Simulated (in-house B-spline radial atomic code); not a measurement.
# Nb¹²⁺: RPA and G0W0 on different mean-field starts

Aim: see how far the highest quasi-particle level and the RPA correlation energy of Nb¹²⁺ depend on the orbitals that they are built on.

Method: RPA, second order, AC-SOSEX and G0W0 (contour deformation) on a scalar-relativistic mean field, all electrons; no spin-orbit coupling, Breit or QED terms, no two-electron picture change. Code: an in-house B-spline radial atomic code, version 1.

**1. The system**

- element: niobium (Z = 41)
- charge: +12
- electrons: 29
- configuration: [Ar] 3d10 4s1
- next ion, run as well: [Ar] 3d10
- Hamiltonian: scalar-relativistic (spin-free one-electron X2C), finite nucleus
- starts: Hartree-Fock, PBE, PBEsol, TPSS

Outer shells as boxes (Hund's rule):

Nb12+
```
[Ar] core
3d [↑↓][↑↓][↑↓][↑↓][↑↓]
4s [↑ ]
```

**2. Run with the Hartree-Fock start**

The run's settings:

```ini
Z = 41
electrons = 29.0
configuration = [Ar] 3d10 4s1
hamiltonian = x2c
method = hf
lmax = 9
rms_radius = 4.324
spin_polarised = True
box_radius = 5.84
intervals = 65
```

The run is started by

```
python run_gw.py task.json out
```

One command runs all members of the session, one after another, from task.json.

The runs that follow: Run with the PBE start; Run with the PBEsol start; Run with the TPSS start.

What does the calculation give? Wanted: highest level, mean field; highest level, G0W0; RPA correlation energy; RPA+SOSEX.

The runs gave:

| quantity | value |
| --- | --- |
| highest level, mean field (range over the runs) | -267.51 to -259.85 eV |
| highest level, G0W0 (range over the runs) | -270.03 to -269.51 eV |
| RPA correlation energy | -2.249 to -2.117 hartree |
| RPA+SOSEX | -1.5589 to -1.4692 hartree |
| measured ionisation energy (4s shell) | 268.59 eV (NIST Atomic Spectra Database, ionization energies) |
| G0W0 removal energy less that value | +0.916 to +1.44 eV |

G0W0 turns a spread of 7.66 eV among the starts into one of 0.52 eV, 6.8 % of it. Semilocal starts leave the level too high; G0W0 lowers it by 9.8 to 10 eV. RPA gives the most correlation on PBEsol and the least on Hartree-Fock (5.9 % apart); over the runs it loosely follows the gap of the start, as smaller excitation energies give more correlation. The measured ionisation energy is 268.59 eV; G0W0 misses it by +0.92 eV at best (on Hartree-Fock) and +1.4 eV at worst (on PBEsol). Breit and QED terms, left out, are small for this s level; most of the miss belongs to G0W0 and the Hamiltonian used. Read as a removal energy, the bare PBE level is off by -8.36 eV (-3.1 %) and the nearest bare level, Hartree-Fock's, by -1.08 eV. As differences of total energies the mean miss over the starts is 1.5 eV for mean field, 0.79 eV for RPA, 0.080 eV for RPA+SOSEX.

**Sources of the measured values.**

NIST Atomic Spectra Database, ionization energies reports: ionisation energy of Nb¹²⁺ 268.59 ± 0.04 eV.

Timing: 4 timed runs behind this needed 5.5 to 6.8 s of wall time each, on one thread of Arm Neoverse N1. The hosts were shared with other jobs.
